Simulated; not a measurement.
# InP: a line through a two-coordinate scan

Aim: follow the energy of InP (P6_3mc, No. 186; 4 atoms in the cell) along one coordinate, shift of P3 along [0 0 1], with the other held at volume per atom at fixed shape = 23.99 Å³.

Computed with an electronic-structure code (DFT PBE, scalar-relativistic, plane waves, PAW, unless a step's input says otherwise).

17 further runs of the same task are left out: 1 that didn't finish, 16 set aside as unsound or not needed.

## 1. Starting point

It takes space group P6_3mc (No. 186, hexagonal). Conventional cell: a = 4.208 Å, b = 4.208 Å, c = 6.902 Å, α = 90.00°, β = 90.00°, γ = 120.00°. In (site symmetry 3m) has 4 P at 2.58 to 2.59 Å as nearest neighbours. P (site symmetry 3m) is surrounded by 4 In at 2.58 to 2.59 Å.

As a file:

```cif
data_structure
_symmetry_space_group_name_H-M 'P 1'
_symmetry_Int_Tables_number 1
_cell_length_a 4.2077
_cell_length_b 4.2077
_cell_length_c 6.9024
_cell_angle_alpha 90.000
_cell_angle_beta 90.000
_cell_angle_gamma 120.000
_cell_volume 105.83
loop_
_atom_site_label
_atom_site_type_symbol
_atom_site_fract_x
_atom_site_fract_y
_atom_site_fract_z
_atom_site_occupancy
In1 In 0.66667 0.33333 0.50010 1
In2 In 0.33333 0.66667 0.00010 1
P1 P 0.66667 0.33333 0.87490 1
P2 P 0.33333 0.66667 0.37490 1
```

It goes back to an entry of the Materials Project, which need not be the stable form.

This cell was relaxed beforehand with the same method: volume 26.46 Å³/atom, gap on the mesh 0.50 eV.

## 2. The scan

Atoms count from 1 in the order of the input.

The energy is mapped over a free internal coordinate and the cell.

- shift of P3 along [0 0 1], its symmetry partners moved as symmetry demands (measured in the relaxed cell): 7 values from −0.15 to 0.15 Å
- volume per atom at fixed shape: 7 values from 22.75 to 30.16 Å³

Nothing else is relaxed (all other coordinates fixed). Energies count from the relaxed crystal. Points are written as (first, second).

## 3. The run at (−0.15 Å, 23.99 Å³)

The input, input.yaml:

```yaml
crystal:
  lattice:
    - [4.0724959061, 0.0, 0.0]
    - [-2.036247953, 3.5268849115, 0.0]
    - [0.0, 0.0, 6.6806726383]
  atoms:
    - { symbol: In, position: [0.6666666667, 0.3333333333, 0.5000998319] }
    - { symbol: In, position: [0.3333333333, 0.6666666667, 9.98319e-05] }
    - { symbol: P, position: [0.6666666667, 0.3333333333, 0.8531696633] }
    - { symbol: P, position: [0.3333333333, 0.6666666667, 0.3531696633] }
basis:
  ecutwfc: 420
kpoints:
  mp_grid: { grid: [9, 9, 6] }
hamiltonian:
  xc: pbe
  pseudopotentials: { kind: paw, paw: { folder: soft_1 } }
scf:
  occupations: { method: gaussian, width: 0.05 }
output:
  forces: true
  stress: true
  eigenvalues: true
```

Started as:

```sh
$ dft run input.yaml --threads 1 --pin off --max-ram 2048MiB --backend cpu --events-out ev --progress --plain --runs-dir out
```

The program printed (excerpt; [...] marks lines left out):

```text
Warning: RAYON_NUM_THREADS=1 ignored (pool sized by the plan → 1); use --threads N
[...]
Pseudopotentials: kind: paw
Pseudopotential: In, paw, valence charge 13, recommended cutoff 420 eV (normal), <dir>
Pseudopotential: P, paw, valence charge 5, recommended cutoff 420 eV (normal), <dir>
Functional definition: PBE
[...]
Crystal: 4 atoms, lattice volume = 95.956 Å³
Basis set: ecut = 420 eV, 1859 PW (Γ), exchange–correlation on 60×60×90 points (8 copies of the dense FFT grid, shifted against one another)
Bands: 22, of which v1, the nominal top of the filled ones, is band 18 counted from 1 (17 counted from 0)
Symmetry: 12 space group operations
Space group: P63mc (ITA 186), of the structure as read, at distance tolerance 4.6e-5 Å
k-points: 48 of 486 (time reversal used)
[...]
SCF iter   1: F=—  HF=-12708.222388 eV  |F-HF|=—  |Δ(HF+E_count)|=         —  Δρ=3.72e-2  dr2=1.94e0  ethr=3.10e-3  ⟨swp⟩=7.8  Hψ=6080  notcnv=0
[...]
SCF iter   8: F=-12707.702526 eV  HF=-12707.702526 eV  |F-HF|=1.48e-8  |Δ(HF+E_count)|=   3.67e-7  Δρ=2.82e-6  dr2=1.02e-8  ethr=2.78e-10  ⟨swp⟩=7.8  Hψ=5535  notcnv=0
[...]
SCF converged after 8 iterations
Free energy (F): -12707.702526 eV
[...]
E sigma→0 (E₀):  -12707.702526 eV
Fermi energy:    8.287031 eV
[...]
--- Forces (eV/Å), atoms counted from 1 ---
  atom   1  In     0.00000000     0.00000000    -1.70424181
  atom   2  In    -0.00000000    -0.00000000    -1.70424181
  atom   3  P      0.00000000    -0.00000000     1.70425408
  atom   4  P     -0.00000000     0.00000000     1.70425408
[...]
--- Stress (GPa, compression-positive) ---
        4.206425       0.000000      -0.000000
        0.000000       4.206425       0.000000
       -0.000000       0.000000      15.267338
  P = ⅓ Tr σ = 7.8934 GPa (78.934 kbar)
--- Band table (eV; the first three rows and the last of 48) ---
  k-point 0: bands = ["-6.8800", "-6.7724", "-6.6375", "-6.6375", "-6.5975", "-6.5975", "-6.5160", "-6.5160", "-6.4812", "-6.4812", "-4.1857", "-2.1792", "1.2207", "6.5858", "6.5858", "7.2555", "7.8356", "7.8356", "8.7366", "9.3238", "11.6245", "11.6246"]
[...]
```

It took 18 s on 1 thread of Arm Neoverse N1, shared host; peak memory 0.34 GiB.

Energy on the map's scale: 107 meV/atom.

## 4. Grid point (−0.10 Å, 23.99 Å³)

input.yaml, as its differences from that of step 3:

```diff
@@ -8,4 +8,4 @@
     - { symbol: In, position: [0.3333333333, 0.6666666667, 9.98319e-05] }
-    - { symbol: P, position: [0.6666666667, 0.3333333333, 0.8531696633] }
-    - { symbol: P, position: [0.3333333333, 0.6666666667, 0.3531696633] }
+    - { symbol: P, position: [0.6666666667, 0.3333333333, 0.8604134982] }
+    - { symbol: P, position: [0.3333333333, 0.6666666667, 0.3604134982] }
 basis:
```

Started as:

```sh
$ dft run input.yaml --threads 1 --pin off --max-ram 2048MiB --backend cpu --events-out ev --progress --plain --runs-dir out
```

The program printed (excerpt; [...] marks lines left out):

```text
Warning: RAYON_NUM_THREADS=1 ignored (pool sized by the plan → 1); use --threads N
[...]
Pseudopotentials: kind: paw
Pseudopotential: In, paw, valence charge 13, recommended cutoff 420 eV (normal), <dir>
Pseudopotential: P, paw, valence charge 5, recommended cutoff 420 eV (normal), <dir>
Functional definition: PBE
[...]
Crystal: 4 atoms, lattice volume = 95.956 Å³
Basis set: ecut = 420 eV, 1859 PW (Γ), exchange–correlation on 60×60×90 points (8 copies of the dense FFT grid, shifted against one another)
Bands: 22, of which v1, the nominal top of the filled ones, is band 18 counted from 1 (17 counted from 0)
Symmetry: 12 space group operations
Space group: P63mc (ITA 186), of the structure as read, at distance tolerance 4.6e-5 Å
k-points: 48 of 486 (time reversal used)
[...]
SCF iter   1: F=—  HF=-12708.341564 eV  |F-HF|=—  |Δ(HF+E_count)|=         —  Δρ=3.70e-2  dr2=1.90e0  ethr=3.10e-3  ⟨swp⟩=7.7  Hψ=5979  notcnv=0
[...]
SCF iter   8: F=-12707.834189 eV  HF=-12707.834189 eV  |F-HF|=8.97e-9  |Δ(HF+E_count)|=   3.48e-7  Δρ=2.22e-6  dr2=6.09e-9  ethr=2.78e-10  ⟨swp⟩=8.0  Hψ=5318  notcnv=0
[...]
SCF converged after 8 iterations
Free energy (F): -12707.834189 eV
[...]
E sigma→0 (E₀):  -12707.834189 eV
Fermi energy:    8.266879 eV
[...]
--- Forces (eV/Å), atoms counted from 1 ---
  atom   1  In     0.00000000    -0.00000000    -1.03354616
  atom   2  In    -0.00000000     0.00000000    -1.03354616
  atom   3  P     -0.00000000     0.00000000     1.03355089
  atom   4  P      0.00000000     0.00000000     1.03355089
[...]
--- Stress (GPa, compression-positive) ---
        5.191618       0.000000       0.000000
        0.000000       5.191618       0.000000
        0.000000       0.000000      12.125086
  P = ⅓ Tr σ = 7.5028 GPa (75.028 kbar)
--- Band table (eV; the first three rows and the last of 48) ---
[... band rows left out ...]
[...]
```

Run time: 18 s. Hardware: 1 thread of Arm Neoverse N1, shared host; peak memory 0.34 GiB.

That is 74 meV/atom from the zero.

## 5. The run at (−0.05 Å, 23.99 Å³)

input.yaml, as its differences from that of step 4:

```diff
@@ -8,4 +8,4 @@
     - { symbol: In, position: [0.3333333333, 0.6666666667, 9.98319e-05] }
-    - { symbol: P, position: [0.6666666667, 0.3333333333, 0.8604134982] }
-    - { symbol: P, position: [0.3333333333, 0.6666666667, 0.3604134982] }
+    - { symbol: P, position: [0.6666666667, 0.3333333333, 0.8676573332] }
+    - { symbol: P, position: [0.3333333333, 0.6666666667, 0.3676573332] }
 basis:
```

Started as:

```sh
$ dft run input.yaml --threads 1 --pin off --max-ram 2048MiB --backend cpu --events-out ev --progress --plain --runs-dir out
```

The program printed (excerpt; [...] marks lines left out):

```text
[...]
SCF converged after 8 iterations
Free energy (F): -12707.905738 eV
[...]
E sigma→0 (E₀):  -12707.905738 eV
Fermi energy:    8.246904 eV
[...]
--- Forces (eV/Å), atoms counted from 1 ---
  atom   1  In     0.00000000    -0.00000000    -0.46030443
  atom   2  In    -0.00000000    -0.00000000    -0.46030443
  atom   3  P      0.00000000    -0.00000000     0.46030534
  atom   4  P     -0.00000000     0.00000000     0.46030534
[...]
--- Stress (GPa, compression-positive) ---
        6.215000       0.000000      -0.000000
        0.000000       6.215000       0.000000
        0.000000       0.000000       9.500490
  P = ⅓ Tr σ = 7.3102 GPa (73.102 kbar)
--- Band table (eV; the first three rows and the last of 48) ---
  k-point 0: bands = ["-6.7988", "-6.6605", "-6.6213", "-6.6213", "-6.5911", "-6.5911", "-6.4815", "-6.4815", "-6.4418", "-6.4418", "-4.2055", "-2.2654", "1.5107", "6.5908", "6.5908", "7.4871", "7.7471", "7.7471", "8.7450", "9.1334", "11.6404", "11.6404"]
[...]
```

Run time: 17 s. Hardware: 1 thread of Arm Neoverse N1, shared host; peak memory 0.34 GiB.

That is 56 meV/atom from the zero.

## 6. Point (0.00 Å, 23.99 Å³)

input.yaml, as its differences from that of step 5:

```diff
@@ -8,4 +8,4 @@
     - { symbol: In, position: [0.3333333333, 0.6666666667, 9.98319e-05] }
-    - { symbol: P, position: [0.6666666667, 0.3333333333, 0.8676573332] }
-    - { symbol: P, position: [0.3333333333, 0.6666666667, 0.3676573332] }
+    - { symbol: P, position: [0.6666666667, 0.3333333333, 0.8749011681] }
+    - { symbol: P, position: [0.3333333333, 0.6666666667, 0.3749011681] }
 basis:
```

Started as:

```sh
$ dft run input.yaml --threads 1 --pin off --max-ram 2048MiB --backend cpu --events-out ev --progress --plain --runs-dir out
```

The program printed (excerpt; [...] marks lines left out):

```text
Warning: RAYON_NUM_THREADS=1 ignored (pool sized by the plan → 1); use --threads N
[...]
Pseudopotentials: kind: paw
Pseudopotential: In, paw, valence charge 13, recommended cutoff 420 eV (normal), <dir>
Pseudopotential: P, paw, valence charge 5, recommended cutoff 420 eV (normal), <dir>
Functional definition: PBE
[...]
Crystal: 4 atoms, lattice volume = 95.956 Å³
Basis set: ecut = 420 eV, 1859 PW (Γ), exchange–correlation on 60×60×90 points (8 copies of the dense FFT grid, shifted against one another)
Bands: 22, of which v1, the nominal top of the filled ones, is band 18 counted from 1 (17 counted from 0)
Symmetry: 12 space group operations
Space group: P63mc (ITA 186), of the structure as read, at distance tolerance 4.6e-5 Å
k-points: 48 of 486 (time reversal used)
[...]
SCF iter   1: F=—  HF=-12708.424814 eV  |F-HF|=—  |Δ(HF+E_count)|=         —  Δρ=3.69e-2  dr2=1.88e0  ethr=3.10e-3  ⟨swp⟩=7.6  Hψ=5980  notcnv=0
[...]
SCF iter   8: F=-12707.926129 eV  HF=-12707.926129 eV  |F-HF|=7.65e-9  |Δ(HF+E_count)|=   3.85e-7  Δρ=2.04e-6  dr2=4.92e-9  ethr=2.78e-10  ⟨swp⟩=8.0  Hψ=5155  notcnv=0
[...]
SCF converged after 8 iterations
Free energy (F): -12707.926129 eV
[...]
E sigma→0 (E₀):  -12707.926129 eV
Fermi energy:    8.227950 eV
[...]
--- Forces (eV/Å), atoms counted from 1 ---
  atom   1  In    -0.00000000    -0.00000000     0.02497879
  atom   2  In     0.00000000    -0.00000000     0.02497879
  atom   3  P     -0.00000000     0.00000000    -0.02498304
  atom   4  P      0.00000000     0.00000000    -0.02498304
[...]
--- Stress (GPa, compression-positive) ---
        7.264442       0.000000      -0.000000
        0.000000       7.264442      -0.000000
        0.000000       0.000000       7.323270
  P = ⅓ Tr σ = 7.2841 GPa (72.841 kbar)
--- Band table (eV; the first three rows and the last of 48) ---
[... band rows left out ...]
[...]
```

Run time: 20 s. Hardware: 1 thread of Arm Neoverse N1, shared host; peak memory 0.34 GiB.

Energy on the map's scale: 51 meV/atom.

(Continued in part 2 of 2.)
